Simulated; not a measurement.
**BAs+ (quartet): correlated methods under varied settings at distance B1–As2 = 5.234 Å**

Aim: run BAs+ (quartet) at one geometry under a spread of methods and options, and see what each costs and gives.

Program: an electronic-structure code, Gaussian basis. Level of theory: the settings change from run to run. These are calculated values, not measurements.

19 further runs of the same task are left out: 14 that didn't finish, 5 set aside as unsound or not needed.

## Step 1: The system

The geometry derives from a PBE0/def2-TZVP stationary point (not a proven minimum). One bond is set to the value named and the two fragments are kept rigid. No spin-orbit coupling is included. The filled d shell of As may be among the frozen orbitals whatever the setting's name suggests; the logs give the count.

2 atoms, charge 1, spin multiplicity 4.

Atoms are counted from 1 here; the program's logs count them from 0.

No contacts short enough for the rule that draws bonds.

Geometry (Å):

| atom | x (Å) | y (Å) | z (Å) |
| --- | --- | --- | --- |
| B1 | 0.0000 | 0.0000 | 0.0000 |
| As2 | 0.0000 | 0.0000 | 5.2340 |

## Step 2: CCSDT/cc-pVDZ

The input, in.yaml:

```yaml
crystal:
  periodic: [false, false, false]
  atoms:
    - {symbol: B, position_ang: [0.000000, 0.000000, 0.000000]}
    - {symbol: As, position_ang: [0.000000, 0.000000, 5.234000]}
basis:
  gaussian: {orbitals: cc-pVDZ}
total_charge: 1
magnetization: {spin_polarized: true, initial_magnetization: 3}
hamiltonian: {xc: {name: PBE}}
correlation: {method: ccsdt, electrons: valence}
scf: {lower_state_search: off}
```

The run is started by

```console
$ dft run in.yaml --threads 1 --pin off --events-out ev --progress --plain --max-ram 2393MiB
```

Output:

```text
Functional definition: PBE
  name "PBE"
  cite "Perdew, Burke & Ernzerhof, Phys. Rev. Lett. 77, 3865 (1996) doi:10.1103/PhysRevLett.77.3865"
  parent pbe
  parameter kappa = 0.804
  parameter beta = 0.06672455060314922
  exchange = pbe_x(kappa = kappa, mu = beta*pi^2/3)
  correlation = pbe_c(beta = beta)
these checks for a lower state are left out or cut short: stability, starts, cluster_reference, orbital_swaps, neighbouring_geometries, increment
722 factors; integrals over basis functions are off by at most 7.2e-8 eV
mean field evaluation 1: about -61489.5873 eV, gradient 9.7e0 eV
mean field evaluation 2: about -61489.5862 eV, gradient 9.7e0 eV
mean field evaluation 4: about -61438.4719 eV, gradient 3.6e1 eV
mean field evaluation 8: about -61491.4875 eV, gradient 9.3e-2 eV
mean field evaluation 16: about -61491.4895 eV, gradient 2.1e-6 eV
mean field -61491.48953179 eV, -2259.7705598646 hartree, gradient 2.1e-6 eV, S^2 3.751187; 0 other end points of the search recorded, 0 dependent functions left out
10 core orbitals not correlated: weight in the atoms' cores, before any rotation towards them, 1.000 or more for the frozen orbitals, at most 0.000 for the correlated occupied ones
reference -61453.18263718 eV, -2258.3628074530 hartree; 10, 7 occupied and 21, 24 virtual orbitals, 722 factors
second order -3.03291631 eV of doubles, -0.48204302 eV of singles
cycle   1  -3.40612015 eV  change   -9.3e-1 eV  update   1.0e-1
cycle   2  -3.91059210 eV  change   -5.0e-1 eV  update   7.0e-2
cycle   3  -4.18471356 eV  change   -2.7e-1 eV  update   5.5e-2
cycle   4  -4.77091980 eV  change   -5.9e-1 eV  update   4.7e-2
cycle   5  -4.81081727 eV  change   -4.0e-2 eV  update   3.2e-2
cycle   6  -4.95642375 eV  change   -1.5e-1 eV  update   2.2e-2
cycle   7  -4.95271775 eV  change    3.7e-3 eV  update   1.2e-2
cycle   8  -4.93742793 eV  change    1.5e-2 eV  update   3.4e-3
cycle   9  -4.95313645 eV  change   -1.6e-2 eV  update   1.7e-3
cycle  10  -4.94804547 eV  change    5.1e-3 eV  update   7.8e-4
cycle  11  -4.95048094 eV  change   -2.4e-3 eV  update   4.1e-4
cycle  12  -4.94981960 eV  change    6.6e-4 eV  update   2.3e-4
cycle  13  -4.94990566 eV  change   -8.6e-5 eV  update   1.5e-4
cycle  14  -4.95014005 eV  change   -2.3e-4 eV  update   1.0e-4
cycle  15  -4.94995553 eV  change    1.8e-4 eV  update   7.0e-5
cycle  16  -4.95006471 eV  change   -1.1e-4 eV  update   4.7e-5
cycle  17  -4.95008653 eV  change   -2.2e-5 eV  update   3.2e-5
cycle  18  -4.95006329 eV  change    2.3e-5 eV  update   1.9e-5
cycle  19  -4.95003458 eV  change    2.9e-5 eV  update   1.1e-5
cycle  20  -4.95002762 eV  change    7.0e-6 eV  update   5.4e-6
cycle  21  -4.95002923 eV  change   -1.6e-6 eV  update   3.3e-6
cycle  22  -4.95003044 eV  change   -1.2e-6 eV  update   2.1e-6
cycle  23  -4.95003169 eV  change   -1.3e-6 eV  update   1.5e-6
cycle  24  -4.95003142 eV  change    2.8e-7 eV  update   8.7e-7
cycle  25  -4.95003105 eV  change    3.7e-7 eV  update   5.0e-7
cycle  26  -4.95003122 eV  change   -1.6e-7 eV  update   3.2e-7
WARN: these amplitudes may be one of several solutions (largest doubles amplitude 0.16, level shift 9.59 eV)
Total energy: -61458.13266839 eV, -2258.5447177449 hartree
Checks for a lower state left out: stability, starts, cluster_reference, orbital_swaps, neighbouring_geometries, increment
```

Run time: 17 s. Hardware: 1 thread of Arm Neoverse V1, shared host; peak memory 0.28 GiB.

From the report: ⟨S²⟩ of the determinant 3.751 (pure quartet: 3.75); correlation -4.9500 eV; T1 0.122; largest double amplitude 0.16. The orbitals are Kohn-Sham ones, so correlation energy and T1 don't compare with those on Hartree-Fock orbitals. The report flags that the cluster equations may have other roots.

## Step 3: MP2 on UHF/STO-3G

The input, in.yaml:

```yaml
crystal:
  periodic: [false, false, false]
  atoms:
    - {symbol: B, position_ang: [0.000000, 0.000000, 0.000000]}
    - {symbol: As, position_ang: [0.000000, 0.000000, 5.234000]}
basis:
  gaussian: {orbitals: STO-3G}
total_charge: 1
magnetization: {spin_polarized: true, initial_magnetization: 3}
correlation: {method: mp2, electrons: all}
scf: {lower_state_search: off}
```

Launched as before.

Output:

```text
Functional definition: HF
  name "HF"
  cite "Fock, Z. Phys. 61, 126 (1930) doi:10.1007/BF01340294"
  parent pbe
  exchange = exact_x
  correlation = 0
these checks for a lower state are left out or cut short: stability, starts, cluster_reference, orbital_swaps, neighbouring_geometries, increment
225 factors; integrals over basis functions are off by at most 5.3e-6 eV
mean field evaluation 1: about -60768.7999 eV, gradient 1.1e0 eV
mean field evaluation 2: about -60768.7999 eV, gradient 1.1e0 eV
mean field evaluation 4: about -60768.8125 eV, gradient 1.9e-3 eV
mean field evaluation 8: about -60768.8125 eV, gradient 2.8e-6 eV
mean field -60768.81247896 eV, -2233.2126680211 hartree, gradient 2.8e-6 eV, S^2 3.750010; 0 other end points of the search recorded, 0 dependent functions left out
reference -60768.81247896 eV, -2233.2126680211 hartree; 20, 17 occupied and 3, 6 virtual orbitals, 225 factors
second order -0.82087566 eV of doubles, -0.00000000 eV of singles
Total energy: -60769.63335461 eV, -2233.2428346451 hartree
Checks for a lower state left out: stability, starts, cluster_reference, orbital_swaps, neighbouring_geometries, increment
```

Run time: 0.09 s. Hardware: 1 thread of Arm Neoverse V1, shared host.

From the report: ⟨S²⟩ of the determinant 3.750 (pure quartet: 3.75).

## Step 4: NEVPT2(3,4)/cc-pVDZ

The input, in.yaml:

```yaml
crystal:
  periodic: [false, false, false]
  atoms:
    - {symbol: B, position_ang: [0.000000, 0.000000, 0.000000]}
    - {symbol: As, position_ang: [0.000000, 0.000000, 5.234000]}
basis:
  gaussian: {orbitals: cc-pVDZ}
total_charge: 1
magnetization: {spin_polarized: false, initial_magnetization: 3}
correlation: {method: sc_nevpt2, electrons: outside_noble_gas, active_space: {window: {electrons: 3, orbitals: 4}}}
```

The command is unchanged.

Output:

```text
Functional definition: HF
  name "HF"
  cite "Fock, Z. Phys. 61, 126 (1930) doi:10.1007/BF01340294"
  parent pbe
  exchange = exact_x
  correlation = 0
462 factors; integrals over basis functions are off by at most 3.3e-4 eV
mean field evaluation 1: about -61453.9788 eV, gradient 8.0e0 eV
mean field evaluation 2: about -61453.9808 eV, gradient 8.0e0 eV
mean field evaluation 4: about -61454.0498 eV, gradient 6.0e0 eV
mean field evaluation 8: about -61454.1357 eV, gradient 4.4e0 eV
mean field evaluation 16: about -61454.2460 eV, gradient 2.6e-6 eV
mean field -61454.24598218 eV, -2258.4018846610 hartree, gradient 2.6e-6 eV, S^2 3.750000; 0 other end points of the search recorded, 0 dependent functions left out
reference -61454.24598218 eV, -2258.4018846610 hartree; 20, 17 occupied and 21, 24 virtual orbitals, 462 factors
state -61454.24598218 eV, -2258.4018846610 hartree
state -61454.24598218 eV, -2258.4018846610 hartree; corrected -61456.61254156 eV, -2258.4888541141 hartree
WARN: 1 active orbitals are nearly empty or full. The corrections depend on them more than the energy does, and are more stable in an active space without them
Total energy: -61456.61254156 eV, -2258.4888541141 hartree
```

Wall time 0.81 s (1 thread of Arm Neoverse V1, shared host).

From the report: 2 determinants; active occupations 1.00, 1.00, 1.00, 0.00. The report marks this result as in doubt.

## Step 5: CCSD(T)/cc-pVDZ

The input, in.yaml:

```yaml
crystal:
  periodic: [false, false, false]
  atoms:
    - {symbol: B, position_ang: [0.000000, 0.000000, 0.000000]}
    - {symbol: As, position_ang: [0.000000, 0.000000, 5.234000]}
basis:
  gaussian: {orbitals: cc-pVDZ}
total_charge: 1
magnetization: {spin_polarized: true, initial_magnetization: 3}
hamiltonian: {xc: {name: PBE0}}
correlation: {method: ccsd_t, electrons: valence}
accuracy: high
output: {forces: true}
```

The command is unchanged.

Output:

```text
Functional definition: PBE0
  name "PBE0"
  cite "Adamo & Barone, J. Chem. Phys. 110, 6158 (1999) doi:10.1063/1.478522"
  cite "Perdew, Burke & Ernzerhof, Phys. Rev. Lett. 77, 3865 (1996) doi:10.1103/PhysRevLett.77.3865"
  parent pbe
  parameter a = 0.25
  parameter kappa = 0.804
  parameter beta = 0.06672455060314922
  exchange = (1 - a)*pbe_x(kappa = kappa, mu = beta*pi^2/3) + a*exact_x
  correlation = pbe_c(beta = beta)
698 factors; integrals over basis functions are off by at most 4.7e-9 eV
mean field evaluation 1: about -61491.9624 eV, gradient 8.7e0 eV
mean field evaluation 2: about -61491.9655 eV, gradient 8.7e0 eV
mean field evaluation 4: about -61492.5011 eV, gradient 3.6e0 eV
mean field evaluation 8: about -61492.7995 eV, gradient 4.7e0 eV
mean field evaluation 16: about -61493.1904 eV, gradient 4.8e-3 eV
mean field evaluation 32: about -61493.0251 eV, gradient 8.2e-9 eV
mean field evaluation 64: about -61493.0625 eV, gradient 1.8e-1 eV
mean field evaluation 96: about -61493.1893 eV, gradient 1.9e-1 eV
mean field evaluation 128: about -61493.1884 eV, gradient 7.5e-2 eV
mean field evaluation 160: about -61493.1904 eV, gradient 4.8e-2 eV
mean field evaluation 192: about -61431.5390 eV, gradient 3.3e1 eV
mean field -61493.19037468 eV, -2259.8330646881 hartree, gradient 1.7e-8 eV, S^2 3.751467; 11 other end points of the search recorded, 0 dependent functions left out
10 core orbitals not correlated: weight in the atoms' cores, before any rotation towards them, 1.000 or more for the frozen orbitals, at most 0.000 for the correlated occupied ones
reference -61453.44852830 eV, -2258.3725787715 hartree; 10, 7 occupied and 21, 24 virtual orbitals, 698 factors
second order -2.99251189 eV of doubles, -0.32651288 eV of singles
cycle   1  -3.31826045 eV  change   -9.1e-1 eV  update   1.0e-1
cycle   2  -3.76833282 eV  change   -4.5e-1 eV  update   6.7e-2
cycle   3  -4.00864329 eV  change   -2.4e-1 eV  update   5.2e-2
cycle   4  -4.50234935 eV  change   -4.9e-1 eV  update   4.4e-2
cycle   5  -4.53847577 eV  change   -3.6e-2 eV  update   2.9e-2
cycle   6  -4.76035012 eV  change   -2.2e-1 eV  update   1.8e-2
cycle   7  -4.65240696 eV  change    1.1e-1 eV  update   1.0e-2
cycle   8  -4.63115593 eV  change    2.1e-2 eV  update   2.3e-3
cycle   9  -4.65828060 eV  change   -2.7e-2 eV  update   2.6e-3
cycle  10  -4.65353392 eV  change    4.7e-3 eV  update   5.8e-4
cycle  11  -4.65499799 eV  change   -1.5e-3 eV  update   2.6e-4
cycle  12  -4.65504853 eV  change   -5.1e-5 eV  update   9.9e-5
cycle  13  -4.65518144 eV  change   -1.3e-4 eV  update   5.9e-5
cycle  14  -4.65510670 eV  change    7.5e-5 eV  update   2.3e-5
cycle  15  -4.65511766 eV  change   -1.1e-5 eV  update   1.2e-5
cycle  16  -4.65510428 eV  change    1.3e-5 eV  update   9.4e-6
cycle  17  -4.65510890 eV  change   -4.6e-6 eV  update   5.8e-6
cycle  18  -4.65510732 eV  change    1.6e-6 eV  update   2.2e-6
cycle  19  -4.65510760 eV  change   -2.9e-7 eV  update   1.2e-6
cycle  20  -4.65510729 eV  change    3.2e-7 eV  update   7.3e-7
cycle  21  -4.65510665 eV  change    6.4e-7 eV  update   4.7e-7
cycle  22  -4.65510646 eV  change    1.9e-7 eV  update   2.3e-7
cycle  23  -4.65510680 eV  change   -3.4e-7 eV  update   1.0e-7
cycle  24  -4.65510689 eV  change   -9.5e-8 eV  update   5.3e-8
cycle  25  -4.65510694 eV  change   -5.2e-8 eV  update   7.6e-8
cycle  26  -4.65510712 eV  change   -1.7e-7 eV  update   4.6e-8
cycle  27  -4.65510719 eV  change   -7.0e-8 eV  update   1.6e-8
cycle  28  -4.65510720 eV  change   -1.5e-8 eV  update   7.6e-9
cycle  29  -4.65510720 eV  change    2.3e-9 eV  update   3.6e-9
cycle  30  -4.65510719 eV  change    4.4e-9 eV  update   2.1e-9
cycle  31  -4.65510719 eV  change    1.5e-9 eV  update   1.0e-9
cycle  32  -4.65510719 eV  change  -7.6e-10 eV  update  6.4e-10
cycle  33  -4.65510720 eV  change   -1.9e-9 eV  update  3.3e-10
cycle  34  -4.65510720 eV  change  -9.4e-10 eV  update  1.5e-10
perturbative correction -0.06364915 eV, -0.0023390630 hartree
WARN: these amplitudes may be one of several solutions (largest doubles amplitude 0.17, level shift 8.50 eV)
the calculation of the forces begins
Total energy: -61458.16728464 eV, -2258.5459898687 hartree
Atom 0 at     0.000000     0.000000     0.000000 Å, force    -0.000000    -0.000000     0.041296 eV/Å
Atom 1 at     0.000000     0.000000     5.234000 Å, force    -0.000000    -0.000000    -0.041296 eV/Å
Dipole moment:    -0.000000    -0.000000    -4.425562 e Å
```

It took 26 s on 1 thread of Arm Neoverse V1, shared host.

From the report: ⟨S²⟩ of the determinant 3.751 (pure quartet: 3.75); correlation -4.7188 eV; T1 0.109; largest double amplitude 0.17. The orbitals are Kohn-Sham ones, so correlation energy and T1 don't compare with those on Hartree-Fock orbitals. The report flags that the cluster equations may have other roots.

## Step 6: The runs in one table

Where basis and cores are those of an earlier FCI/cc-pVDZ run (-61457.7641 eV), and the state is the same kind, the miss against it is given. † marks a result that the program doubts.

| level | correlated | functions | energy (eV) | from FCI (meV) | time |
| --- | --- | --- | --- | --- | --- |
| CCSDT/cc-pVDZ (on PBE orbitals) † | valence | 41 | -61458.1327 |  | 17 s |
| MP2 on UHF/STO-3G | all | 23 | -60769.6334 |  | 0.09 s |
| NEVPT2(3,4)/cc-pVDZ † | outside noble gas | 41 | -61456.6125 | 1151.6 | 0.81 s |
| CCSD(T)/cc-pVDZ (on PBE0 orbitals) † | valence | 41 | -61458.1673 |  | 26 s |

## Step 7: What came out

```
quantity                                       value
    runs                                           4
quickest                   MP2 on UHF/STO-3G, 0.09 s
 slowest  CCSD(T)/cc-pVDZ (on PBE0 orbitals) †, 26 s
```

**Reading.** Total energies in different bases, with other cores or another treatment of relativity can't be set against each other. CCSD(T)/cc-pVDZ (on PBE0 orbitals) † took 289 times as long as MP2 on UHF/STO-3G; the jobs differ in more than the method.
